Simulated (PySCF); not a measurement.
**pentyl formate (C₆H₁₂O₂): geometry, NMR shifts, electronic excitations and core binding energies**

What NMR shifts, electronic excitations and core binding energies should pentyl formate (C₆H₁₂O₂) (`CCCCCOC=O`) show?

Computed with PySCF 2.14.0, with density-fitted response routines of our own, on a single molecule in the gas phase. Atoms count from 0, in the outputs and in this text.

**What was measured.**

Muller, Mokrushina, Arlt, J. Chem. Eng. Data 57 (2012) 1231, supporting information reports: dipole moment (phase not stated) 1.9 D.

The runs below are set against these values where they give the same quantity.

### 1 The molecule as given

20 atoms, charge 0, multiplicity 1; geometry from: GFN2-xTB.

Bonds of the start (Å): C0–C1 1.52, C1–C2 1.53, C2–C3 1.53, C3–C4 1.53, C4–O5 1.43, O5–C6 1.32, C6–O7 1.20, C0–H8 1.09, C0–H9 1.09, C0–H10 1.09, C1–H11 1.09, C1–H12 1.09, C2–H13 1.09, C2–H14 1.09, C3–H15 1.09, C3–H16 1.09, C4–H17 1.09, C4–H18 1.09, C6–H19 1.10.

### 2 Optimising the geometry at PBE0-D3(BJ)/def2-SVP

The job: settings as JSON, then the geometry in Å.

```
{"job": {"xc": "PBE0", "basis": "def2-SVP", "d3": "d3bj", "grid": 1, "kind": "geom"}, "charge": 0, "multiplicity": 1}
C      3.180802     0.257593     0.389720
C      1.873220     0.605925    -0.310978
C      0.738645    -0.322669     0.116520
C     -0.567130     0.014821    -0.597398
C     -1.698396    -0.909080    -0.154811
O     -2.894953    -0.666308    -0.904552
C     -3.677788     0.309525    -0.486951
O     -3.510556     1.012864     0.465124
H      3.068954     0.336803     1.468856
H      3.974272     0.931716     0.076256
H      3.481189    -0.760507     0.151462
H      1.599358     1.637514    -0.080131
H      2.010285     0.534113    -1.392376
H      1.016395    -1.356367    -0.103067
H      0.591994    -0.239695     1.195527
H     -0.849517     1.047018    -0.379962
H     -0.435127    -0.080809    -1.677438
H     -1.912303    -0.763377     0.908934
H     -1.447222    -1.955010    -0.343340
H     -4.547270     0.376608    -1.163825
```

The log of the run:

```text
step   0  E = -385.60545868  max force = 0.013807
step   1  E = -385.60713362  max force = 0.002999
step   2  E = -385.60696557  max force = 0.006962
step   3  E = -385.60715036  max force = 0.001920
step   4  E = -385.60718429  max force = 0.000644
step   5  E = -385.60719461  max force = 0.000234
optimisation converged
```

Run time: 88 s. Hardware: 1 thread, shared host.

Step by step: (the energy doesn't fall at every step)

```csv
step,energy from step 0 (eV),largest force component (eV/Å)
0,0.0000,0.7100
1,-0.0456,0.1542
2,-0.0410,0.3580
3,-0.0460,0.0987
4,-0.0470,0.0331
5,-0.0472,0.0120
```

Close pairs (by a distance rule), those that changed most:

```csv
bond,before (Å),after (Å),change (Å)
C0–H10,1.088,1.102,+0.014
C0–H8,1.088,1.102,+0.014
C2–H14,1.092,1.105,+0.013
C0–H9,1.087,1.100,+0.013
C2–H13,1.093,1.106,+0.013
C1–H11,1.092,1.104,+0.012
C1–H12,1.092,1.104,+0.012
C3–C4,1.526,1.515,-0.012
```

The end geometry stands in the next job.

```csv
at the end point,value
point group (found at 0.08 Å tolerance),C1
"rotational constants (GHz, main isotopes)","6.002, 0.700, 0.667"
dipole moment (D),1.86
```

### 3 Nuclear shieldings: PBE0/pcSseg-1

The job: settings as JSON, then the geometry in Å.

```
{"job": {"kind": "nmr", "xc": "PBE0", "basis": "pcSseg-1"}, "charge": 0, "multiplicity": 1}
C      3.170520     0.305488     0.355108
C      1.849526     0.603431    -0.334965
C      0.726657    -0.336097     0.082883
C     -0.592720    -0.049448    -0.618163
C     -1.689591    -1.001845    -0.189495
O     -2.894572    -0.787323    -0.927129
C     -3.710094     0.163019    -0.481563
O     -3.532936     0.846440     0.486051
H      3.078077     0.391972     1.449710
H      3.962456     0.998060     0.032763
H      3.513974    -0.718287     0.135220
H      1.545353     1.643944    -0.125745
H      1.979428     0.545341    -1.430066
H      1.032669    -1.379742    -0.115918
H      0.584259    -0.269324     1.176777
H     -0.913738     0.982739    -0.401825
H     -0.465545    -0.123548    -1.711696
H     -1.900831    -0.894229     0.885644
H     -1.409739    -2.045011    -0.394797
H     -4.596493     0.223285    -1.147744
```

With the program's defaults for keys left out, this is: GIAO PBE0/pcSseg-1 NMR shielding, non-relativistic, gas phase.

The log of the run:

```text
coarse grid: 16128 points
cycle   1  E = -385.6057074962  dE =  9.441e-01  |g| = 8.880e-01  |ddm| = 3.757e+00
cycle   2  E = -385.2920033349  dE =  3.137e-01  |g| = 1.571e+00  |ddm| = 1.488e+00
cycle   3  E = -385.7461258994  dE = -4.541e-01  |g| = 2.801e-01  |ddm| = 1.064e+00
cycle   4  E = -385.7602684163  dE = -1.414e-02  |g| = 8.198e-02  |ddm| = 2.160e-01
cycle   5  E = -385.7613015324  dE = -1.033e-03  |g| = 2.258e-02  |ddm| = 4.783e-02
cycle   6  E = -385.7614089358  dE = -1.074e-04  |g| = 5.394e-03  |ddm| = 1.818e-02
cycle   7  E = -385.7614152200  dE = -6.284e-06  |g| = 1.156e-03  |ddm| = 4.878e-03
final grid: 154128 points
cycle   8  E = -385.8320081804  dE = -3.432e-05  |g| = 1.433e-02  |ddm| = 2.835e-02
cycle   9  E = -385.8319676645  dE =  4.052e-05  |g| = 2.067e-02  |ddm| = 2.175e-02
cycle  10  E = -385.8320485633  dE = -8.090e-05  |g| = 2.198e-03  |ddm| = 1.255e-02
cycle  11  E = -385.8320494774  dE = -9.141e-07  |g| = 4.489e-04  |ddm| = 1.460e-03
cycle  12  E = -385.8320495062  dE = -2.875e-08  |g| = 2.111e-04  |ddm| = 3.990e-04
cycle  13  E = -385.8320495148  dE = -8.674e-09  |g| = 2.327e-05  |ddm| = 1.493e-04
cycle  14  E = -385.8320495149  dE = -1.164e-10  |g| = 7.636e-06  |ddm| = 2.884e-05
converged SCF energy = -385.8320495149

GIAO shielding tensors (ppm)
atom      isotropic    diamagn.    paramagn.     s11        s22        s33       span
  0 C      167.804     244.360     -76.556    156.323    161.153    185.937     29.614
  1 C      157.789     247.418     -89.629    145.914    155.796    171.657     25.742
  2 C      153.959     251.830     -97.871    138.333    151.272    172.271     33.938
  3 C      152.567     251.969     -99.402    126.571    156.549    174.581     48.011
  4 C      119.531     251.214    -131.682     77.098    120.743    160.753     83.655
  5 O      110.934     398.214    -287.279    -69.699    175.680    226.822    296.521
  6 C       19.733     243.612    -223.879    -83.518     67.026     75.692    159.210
  7 O     -108.492     404.149    -512.641   -395.027   -236.162    305.712    700.739
  8 H       30.332      28.789       1.543     26.188     28.595     36.213     10.024
  9 H       30.036      26.434       3.601     25.482     27.220     37.406     11.924
 10 H       30.364      28.392       1.971     26.254     28.578     36.258     10.004
 11 H       30.012      32.210      -2.198     25.010     30.226     34.801      9.791
 12 H       30.066      31.779      -1.713     25.003     30.257     34.939      9.936
 13 H       30.435      34.346      -3.911     25.748     31.133     34.426      8.678
 14 H       30.281      34.844      -4.563     25.505     31.140     34.199      8.693
 15 H       29.495      35.188      -5.692     24.515     30.730     33.241      8.727
 16 H       30.004      33.885      -3.881     25.366     30.562     34.083      8.717
 17 H       26.666      33.442      -6.776     22.919     28.298     28.782      5.863
 18 H       27.829      31.638      -3.810     22.584     29.129     31.773      9.189
 19 H       23.436      23.195       0.241     19.032     23.230     28.046      9.014
```

Run time: 32 s. Hardware: 1 thread, shared host.

Shifts follow as δ = σ(reference) − σ, with reference shieldings (ppm) from runs at the same level and on the same kind of geometry: ¹H TMS 31.27, ¹³C TMS 184.4, ¹⁷O H2O 334.6. The references are single molecules in the gas phase, so shifts against H2O, NH3, PH3, H3PO4 or CFCl3 are not on the usual liquid scales and can be off by tens of ppm. Atoms listed in one row are averaged.

```csv
atoms,environment,σ (ppm),δ (ppm),δ scaled to CDCl3
C6,ester carbonyl carbon,19.7,164.7,159.4
C4,sp3 CH2 bonded to O,119.5,64.9,62.5
C3,sp3 CH2,152.6,31.8,30.4
C2,sp3 CH2,154.0,30.4,29.1
C1,sp3 CH2,157.8,26.6,25.3
C0,methyl carbon,167.8,16.6,15.6
H19,hydrogen on an ester carbonyl carbon,23.44,7.83,7.64
"H17, H18",hydrogen on an sp3 CH2 bonded to O,27.25,4.02,4.03
"H15, H16",hydrogen on an sp3 CH2,29.75,1.52,1.65
"H11, H12",hydrogen on an sp3 CH2,30.04,1.23,1.38
"H8, H9, H10",hydrogen on a methyl carbon,30.24,1.02,1.19
"H13, H14",hydrogen on an sp3 CH2,30.36,0.91,1.08
O7,ester carbonyl oxygen,-108.5,443.1,–
O5,ester alkoxy oxygen,110.9,223.6,–
```

The scaled column applies a straight-line fit of computed shieldings to shifts measured in CDCl3 (root-mean-square error 0.21 ppm for H, 2.0 ppm for C).

Charges from the same density, by scheme (e):

```csv
atoms,Mulliken,IAO,Hirshfeld,ESP fit
C0,-0.27,-0.41,-0.11,-0.37
C1,-0.27,-0.24,-0.06,0.32
C2,-0.28,-0.24,-0.06,-0.10
C3,-0.26,-0.26,-0.07,-0.13
C4,0.08,-0.06,0.01,0.22
O5,-0.45,-0.34,-0.10,-0.43
C6,0.42,0.40,0.18,0.53
O7,-0.41,-0.45,-0.25,-0.48
```

Mayer bond orders: C0–C1 1.06, C1–C2 1.03, C2–C3 1.04, C3–C4 1.04, C4–O5 0.83, O5–C6 1.14, C6–O7 1.94.

### 4 Excited states and response: CAM-B3LYP/def2-SVPD

The job, as its differences from that of step 3:

```diff
@@ -1,2 +1,2 @@
-{"job": {"kind": "nmr", "xc": "PBE0", "basis": "pcSseg-1"}, "charge": 0, "multiplicity": 1}
+{"job": {"kind": "uv", "xc": "CAM-B3LYP", "basis": "def2-SVPD", "ip": true}, "charge": 0, "multiplicity": 1}
 C      3.170520     0.305488     0.355108
```

Level: TDDFT CAM-B3LYP/def2-SVPD, vertical, gas phase, core orbitals frozen in the response.

The log of the run:

```text
coarse grid: 16128 points
cycle   1  E = -385.6255304502  dE =  1.083e+00  |g| = 8.915e-01  |ddm| = 5.925e+00
cycle   2  E = -385.4581364945  dE =  1.674e-01  |g| = 1.344e+00  |ddm| = 2.123e+00
cycle   3  E = -385.7819299389  dE = -3.238e-01  |g| = 1.711e-01  |ddm| = 1.257e+00
cycle   4  E = -385.7865088544  dE = -4.579e-03  |g| = 7.518e-02  |ddm| = 2.113e-01
cycle   5  E = -385.7874910011  dE = -9.821e-04  |g| = 1.325e-02  |ddm| = 6.974e-02
cycle   6  E = -385.7875287075  dE = -3.771e-05  |g| = 3.912e-03  |ddm| = 2.283e-02
cycle   7  E = -385.7875328109  dE = -4.103e-06  |g| = 7.585e-04  |ddm| = 6.892e-03
final grid: 154128 points
cycle   8  E = -385.8742322930  dE = -4.739e-05  |g| = 4.247e-03  |ddm| = 9.808e-02
cycle   9  E = -385.8742326653  dE = -3.723e-07  |g| = 4.303e-03  |ddm| = 1.530e-02
cycle  10  E = -385.8742366897  dE = -4.024e-06  |g| = 5.036e-04  |ddm| = 5.194e-03
cycle  11  E = -385.8742367283  dE = -3.856e-08  |g| = 2.430e-04  |ddm| = 7.900e-04
cycle  12  E = -385.8742367404  dE = -1.218e-08  |g| = 4.470e-05  |ddm| = 3.932e-04
cycle  13  E = -385.8742367408  dE = -3.852e-10  |g| = 2.571e-05  |ddm| = 6.766e-05
converged SCF energy = -385.8742367408

Static polarisability (au): isotropic 81.405, principal 70.759 75.620 97.836

Singlet excitations
state   eV       nm        f      main configurations
  1   5.9086    209.8   0.00152   H->L 0.84, H->L+1 0.10
  2   8.0129    154.7   0.10418   H-1->L 0.69
  3   8.3591    148.3   0.06202   H->L+2 0.41, H->L+1 0.22, H-1->L 0.11
  4   8.4665    146.4   0.00204   H-4->L 0.35, H-6->L 0.26, H-5->L 0.12
  5   8.7392    141.9   0.00597   H-1->L+1 0.56, H-1->L+2 0.28
  6   8.8879    139.5   0.00361   H-2->L+1 0.59, H-2->L 0.14, H-2->L+2 0.10
  7   8.9784    138.1   0.06827   H->L+4 0.32, H->L+5 0.14, H->L+1 0.10
  8   9.0662    136.8   0.00587   H-1->L+2 0.38, H-1->L+1 0.15, H-5->L+1 0.09
  9   9.2244    134.4   0.00440   H->L+3 0.45, H->L+6 0.14, H-1->L+3 0.08
 10   9.2446    134.1   0.00579   H-4->L+1 0.19, H-4->L 0.15, H-2->L 0.11

Triplet excitations (Tamm-Dancoff, eV): 5.3564 5.9947 8.0360 8.1519
```

Run time: 9.9 min. Hardware: 1 thread, shared host.

The orbitals next to the gap, with their largest atomic shares:

```csv
orbital,eV,atoms
HOMO−3,-11.01,"C1 22 %, C2 17 %, C0 13 %"
HOMO−2,-10.66,"C1 21 %, C2 19 %, H12 9 %"
HOMO−1,-10.20,"O5 32 %, O7 19 %, C3 12 %"
HOMO,-9.85,"O7 66 %, C6 12 %, O5 10 %"
LUMO,1.14,"C6 34 %, O7 26 %, O5 16 %"
LUMO+1,1.38,"C0 12 %, C6 11 %, C1 9 %"
LUMO+2,1.61,"C6 18 %, O5 13 %, C0 13 %"
```

With each of the 10 states as a Gaussian band of 0.4 eV half-width at 1/e, the curve within the window shown has maxima at 210 nm (ε 62), 152 nm (ε 5,800), 139 nm (ε 3,900) L/(mol cm). Beyond the last state computed it falls off for lack of states. The curve at chosen wavelengths:

nm, ε (L/mol/cm) and a bar:
```
      130        672 ####
      134       2410 #############
      138       3807 ####################
      142       3737 ####################
      146       4201 ######################
      151       5653 ##############################
      155       5398 #############################
      159       3570 ###################
      163       1615 #########
      167        511 ###
      171        117 #
      175         20 
      179          3 
      184          1 
      188          3 
      192          9 
      196         20 
      200         36 
      204         51 
      208         60 
      212         60 
      217         49 
      221         36 
      225         23 
      229         14 
      233          7
```

Further results of this job:

```csv
property,computed,measured
dipole moment (D),2.03,1.90
polarisability (Å³),12.06,–
HOMO–LUMO gap (eV),10.99,–
−ε(HOMO) (eV),9.85,–
```

Measured: unstated (gas or solution; conformer average); Muller, Mokrushina, Arlt, J. Chem. Eng. Data 57 (2012) 1231, supporting information.

[end of part 1 of 2]
